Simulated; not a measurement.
# Ga₂H₆OSi: single points with varied inputs

How do the results and run time of Ga₂H₆OSi respond when the settings are drawn wide?

Program: an electronic-structure code, Gaussian basis. Level of theory: the settings change from run to run. These are calculated values, not measurements.

**1. The geometry**

The geometry comes from an earlier relaxation with PBE0-D4 in a triple-zeta def2 set; it is a stationary point, not always the lowest conformer.

SMILES `[OH][Ga]([SiH3])[GaH2]`, 10 atoms, charge 0, spin multiplicity 1.

Atoms are counted from 1 here; the program's logs count them from 0.

Bond lengths: O1–Ga2 1.803 Å, O1–H5 0.960 Å, Ga2–Si3 2.431 Å, Ga2–Ga4 2.471 Å, Si3–H6 1.491 Å, Si3–H7 1.491 Å, Si3–H8 1.491 Å, Ga4–H9 1.576 Å, Ga4–H10 1.576 Å. Angles: Ga2–O1–H5 114.2°, O1–Ga2–Si3 115.6°, O1–Ga2–Ga4 111.3°, Si3–Ga2–Ga4 133.1°, Ga2–Si3–H6 110.5°, Ga2–Si3–H7 110.6°, Ga2–Si3–H8 112.5°, H6–Si3–H7 107.3°, H6–Si3–H8 107.9°, H7–Si3–H8 107.9°, Ga2–Ga4–H9 121.5°, Ga2–Ga4–H10 121.6°, H9–Ga4–H10 116.9°.

**2. CAM-B3LYP/def2-mTZVP**

This run has coordinates scaled by 1.25, a point charge of 1.00 e beside it, the search for lower states set to off.

File in.yaml:

```yaml
crystal:
  periodic: [false, false, false]
  atoms:
    - {symbol: O, position_ang: [-1.907659, 2.055333, 0.094523]}
    - {symbol: Ga, position_ang: [-0.578075, 0.235578, 0.060426]}
    - {symbol: Si, position_ang: [2.376669, 0.779092, -0.396840]}
    - {symbol: Ga, position_ang: [-2.205229, -2.351708, 0.503370]}
    - {symbol: H, position_ang: [-1.325898, 3.091377, -0.070353]}
    - {symbol: H, position_ang: [3.387255, 0.145446, 1.034948]}
    - {symbol: H, position_ang: [2.974200, -0.099505, -1.927918]}
    - {symbol: H, position_ang: [2.744642, 2.595034, -0.598334]}
    - {symbol: H, position_ang: [-2.488887, -3.094779, 2.305390]}
    - {symbol: H, position_ang: [-2.977018, -3.355868, -1.005213]}
basis:
  gaussian: {orbitals: def2-mTZVP, point_charges: [{charge: 1.00, position_ang: [6.750, -0.447, 0.040]}]}
hamiltonian: {xc: {name: CAM-B3LYP}}
scf: {lower_state_search: off}
```

Started as:

```sh
dft run in.yaml --threads 4 --pin off --events-out ev --progress --plain --max-ram 10444MiB
```

Output:

```text
Functional definition: CAM-B3LYP
  name "CAM-B3LYP"
  cite "Yanai, Tew & Handy, Chem. Phys. Lett. 393, 51 (2004) doi:10.1016/j.cplett.2004.06.011"
  cite "Iikura, Tsuneda, Yanai & Hirao, J. Chem. Phys. 115, 3540 (2001) doi:10.1063/1.1383587"
  cite "Becke, Phys. Rev. A 38, 3098 (1988) doi:10.1103/PhysRevA.38.3098"
  cite "Lee, Yang & Parr, Phys. Rev. B 37, 785 (1988) doi:10.1103/PhysRevB.37.785"
  cite "Vosko, Wilk & Nusair, Can. J. Phys. 58, 1200 (1980) doi:10.1139/p80-159"
  parameter alpha = 0.19
  parameter beta = 0.46
  parameter omega = 0.33/bohr
  parameter ac = 0.81
  # Exact exchange under (alpha + beta erf(omega r))/r, Becke's under what is left of 1/r.
  exchange = (1 - alpha - beta)*b88_x + beta*b88_x_sr(omega) + alpha*exact_x + beta*exact_x_lr(omega)
  correlation = (1 - ac)*vwn5_c + ac*lyp_c
these checks for a lower state are left out or cut short: stability, starts, cluster_reference, orbital_swaps, neighbouring_geometries, increment
1271 factors; integrals over basis functions are off by at most 1.2e-3 eV
428 factors; integrals over basis functions are off by at most 1.5e-5 eV
mean field evaluation 1: about -114768.7241 eV, gradient 6.8e1 eV
mean field evaluation 2: about -114617.6804 eV, gradient 1.8e2 eV
mean field evaluation 4: about -114777.3463 eV, gradient 2.0e1 eV
mean field evaluation 8: about -114778.3407 eV, gradient 1.4e0 eV
mean field evaluation 16: about -114778.3786 eV, gradient 7.8e-4 eV
mean field -114778.37861916 eV, -4218.0276146747 hartree, gradient 3.4e-6 eV, S^2 0.000000; 0 other end points of the search recorded, 0 dependent functions left out
reference -114778.37879916 eV, -4218.0276212895 hartree; 45, 45 occupied and 91, 91 virtual orbitals, 1271 factors
Total energy: -114778.37879916 eV, -4218.0276212895 hartree
Checks for a lower state left out: stability, starts, cluster_reference, orbital_swaps, neighbouring_geometries, increment
```

Wall time 0.7 s (4 threads of AMD EPYC 9R45, shared host); peak memory 0.34 GiB.

**3. PBE/def2-TZVPD**

Set apart from the defaults: D3(BJ) dispersion, the search for lower states set to off.

File in.yaml:

```yaml
crystal:
  periodic: [false, false, false]
  atoms:
    - {symbol: O, position_ang: [-1.526127, 1.644266, 0.075618]}
    - {symbol: Ga, position_ang: [-0.462460, 0.188462, 0.048341]}
    - {symbol: Si, position_ang: [1.901335, 0.623274, -0.317472]}
    - {symbol: Ga, position_ang: [-1.764183, -1.881366, 0.402696]}
    - {symbol: H, position_ang: [-1.060718, 2.473102, -0.056283]}
    - {symbol: H, position_ang: [2.709804, 0.116357, 0.827959]}
    - {symbol: H, position_ang: [2.379360, -0.079604, -1.542335]}
    - {symbol: H, position_ang: [2.195714, 2.076027, -0.478667]}
    - {symbol: H, position_ang: [-1.991110, -2.475823, 1.844312]}
    - {symbol: H, position_ang: [-2.381614, -2.684695, -0.804170]}
basis:
  gaussian: {orbitals: def2-TZVPD}
hamiltonian: {xc: {name: PBE}, dispersion: d3bj}
scf: {lower_state_search: off}
output: {forces: true}
```

The command is unchanged.

Output (excerpt; [...] marks lines left out):

```text
Functional definition: PBE
  name "PBE"
  cite "Perdew, Burke & Ernzerhof, Phys. Rev. Lett. 77, 3865 (1996) doi:10.1103/PhysRevLett.77.3865"
  parent pbe
[...]
1517 factors; their error is unknown
[...]
mean field -114757.81436051 eV, -4217.2718921085 hartree, gradient 9.4e-6 eV, S^2 0.000000; 0 other end points of the search recorded, 0 dependent functions left out
[...]
reference -114757.81443233 eV, -4217.2718947477 hartree; 45, 45 occupied and 200, 200 virtual orbitals, 1517 factors
Total energy: -114757.99657397 eV, -4217.2785883296 hartree
Atom 0 at    -1.526127     1.644266     0.075618 Å, force    -0.616537    -0.115684     0.096027 eV/Å
Atom 1 at    -0.462460     0.188462     0.048341 Å, force     0.268486    -0.393179    -0.005544 eV/Å
Atom 2 at     1.901335     0.623274    -0.317472 Å, force    -0.095815     0.000016     0.012424 eV/Å
Atom 3 at    -1.764183    -1.881366     0.402696 Å, force     0.016152     0.091039    -0.010063 eV/Å
Atom 4 at    -1.060718     2.473102    -0.056283 Å, force     0.311132     0.523989    -0.086655 eV/Å
Atom 5 at     2.709804     0.116357     0.827959 Å, force     0.086580    -0.054627     0.118325 eV/Å
Atom 6 at     2.379360    -0.079604    -1.542335 Å, force     0.051696    -0.074427    -0.125921 eV/Å
Atom 7 at     2.195714     2.076027    -0.478667 Å, force     0.034518     0.153319    -0.017458 eV/Å
Atom 8 at    -1.991110    -2.475823     1.844312 Å, force    -0.011988    -0.056226     0.121849 eV/Å
Atom 9 at    -2.381614    -2.684695    -0.804170 Å, force    -0.044225    -0.074218    -0.102984 eV/Å
Dipole moment:     0.194972     0.001288    -0.026883 e Å
Checks for a lower state left out: stability, starts, cluster_reference, orbital_swaps, neighbouring_geometries, increment
```

It took 0.95 s on 4 threads of AMD EPYC 9R45, shared host; peak memory 0.41 GiB.

Largest force 0.635 eV/Å, dipole 0.95 D.

**4. PBE0/def2-mTZVPP**

Set apart from the defaults: density fitting with def2-universal-jkfit, a grid of angular degree 23, D4 dispersion.

Changes to in.yaml since step 3:

```diff
@@ -14,5 +14,3 @@
 basis:
-  gaussian: {orbitals: def2-TZVPD}
-hamiltonian: {xc: {name: PBE}, dispersion: d3bj}
-scf: {lower_state_search: off}
-output: {forces: true}
+  gaussian: {orbitals: def2-mTZVPP, fitting: {mean_field: def2-universal-jkfit}, final_grid: {core_spheres: 8, valence_spheres: 7, degree: 23}}
+hamiltonian: {xc: {name: PBE0}, dispersion: d4}
```

Launched as before.

Output:

```text
Functional definition: PBE0
  name "PBE0"
  cite "Adamo & Barone, J. Chem. Phys. 110, 6158 (1999) doi:10.1063/1.478522"
  cite "Perdew, Burke & Ernzerhof, Phys. Rev. Lett. 77, 3865 (1996) doi:10.1103/PhysRevLett.77.3865"
  parent pbe
  parameter a = 0.25
  parameter kappa = 0.804
  parameter beta = 0.06672455060314922
  exchange = (1 - a)*pbe_x(kappa = kappa, mu = beta*pi^2/3) + a*exact_x
  correlation = pbe_c(beta = beta)
845 factors; integrals over basis functions are off by at most 8.8e-1 eV
mean field evaluation 1: about -114754.3952 eV, gradient 6.2e1 eV
mean field evaluation 2: about -114711.4827 eV, gradient 1.5e2 eV
mean field evaluation 4: about -114760.3452 eV, gradient 1.1e1 eV
mean field evaluation 8: about -114760.4657 eV, gradient 1.2e-1 eV
mean field evaluation 16: about -114760.4657 eV, gradient 2.8e-5 eV
mean field -114760.46572535 eV, -4217.3693279690 hartree, gradient 2.8e-5 eV, S^2 0.000000; 0 other end points of the search recorded, 0 dependent functions left out
reference -114760.46576544 eV, -4217.3693294424 hartree; 45, 45 occupied and 108, 108 virtual orbitals, 845 factors
Total energy: -114760.66088470 eV, -4217.3764999429 hartree
```

It took 0.5 s on 4 threads of AMD EPYC 9R45, shared host; peak memory 0.33 GiB.

**5. wB97X-V/def2-mTZVP**

Options: charge +1, multiplicity 2, a point charge of 1.00 e beside it, the search for lower states set to off.

Changes to in.yaml since step 4:

```diff
@@ -14,3 +14,6 @@
 basis:
-  gaussian: {orbitals: def2-mTZVPP, fitting: {mean_field: def2-universal-jkfit}, final_grid: {core_spheres: 8, valence_spheres: 7, degree: 23}}
-hamiltonian: {xc: {name: PBE0}, dispersion: d4}
+  gaussian: {orbitals: def2-mTZVP, point_charges: [{charge: 1.00, position_ang: [6.396, 0.153, 0.792]}]}
+total_charge: 1
+magnetization: {spin_polarized: true, initial_magnetization: 1}
+hamiltonian: {xc: {name: wB97X-V}}
+scf: {lower_state_search: off}
```

Launched as before.

Output (excerpt; [...] marks lines left out):

```text
Functional definition: wB97X-V
  name "wB97X-V"
  cite "Mardirossian & Head-Gordon, Phys. Chem. Chem. Phys. 16, 9904 (2014) doi:10.1039/C3CP54374A"
  cite "Becke, J. Chem. Phys. 107, 8554 (1997) doi:10.1063/1.475007"
  cite "Vydrov & Van Voorhis, J. Chem. Phys. 133, 244103 (2010) doi:10.1063/1.3521275"
[...]
      + integral(e_c_pw_opposite_spin*poly(b97_u_opposite, cos0, cos1)) + vv10(b, c)
[...]
1271 factors; integrals over basis functions are off by at most 1.0e-3 eV
397 factors; integrals over basis functions are off by at most 7.3e-6 eV
[...]
mean field -114756.99965042 eV, -4217.2419520649 hartree, gradient 4.0e-6 eV, S^2 0.763424; 0 other end points of the search recorded, 0 dependent functions left out
reference -114756.99964800 eV, -4217.2419519758 hartree; 45, 44 occupied and 91, 92 virtual orbitals, 1271 factors
Total energy: -114756.99964800 eV, -4217.2419519758 hartree
Checks for a lower state left out: stability, starts, cluster_reference, orbital_swaps, neighbouring_geometries, increment
```

It took 2.8 s on 4 threads of AMD EPYC 9R45, shared host; peak memory 0.5 GiB.

⟨S²⟩ 0.763.

**6. B97/6-31G***

Changes to in.yaml since step 5:

```diff
@@ -14,6 +14,3 @@
 basis:
-  gaussian: {orbitals: def2-mTZVP, point_charges: [{charge: 1.00, position_ang: [6.396, 0.153, 0.792]}]}
-total_charge: 1
-magnetization: {spin_polarized: true, initial_magnetization: 1}
-hamiltonian: {xc: {name: wB97X-V}}
-scf: {lower_state_search: off}
+  gaussian: {orbitals: "6-31G*"}
+hamiltonian: {xc: {name: B97}}
```

Same command.

Output (excerpt; [...] marks lines left out):

```text
Functional definition: B97
  name "B97"
  cite "Becke, J. Chem. Phys. 107, 8554 (1997) doi:10.1063/1.475007"
[...]
      + integral(e_c_pw_opposite_spin*poly(b97_u_opposite, cos0, cos1, cos2))
1104 factors; integrals over basis functions are off by at most 7.8e-4 eV
[...]
mean field -114756.50911597 eV, -4217.2239252561 hartree, gradient 4.3e-5 eV, S^2 0.000000; 0 other end points of the search recorded, 0 dependent functions left out
reference -114756.50915841 eV, -4217.2239268158 hartree; 45, 45 occupied and 71, 71 virtual orbitals, 1104 factors
Total energy: -114756.50915841 eV, -4217.2239268158 hartree
```

It took 1.3 s on 4 threads of AMD EPYC 9R45, shared host; peak memory 0.36 GiB.

(Part 1 of 2 ends here.)
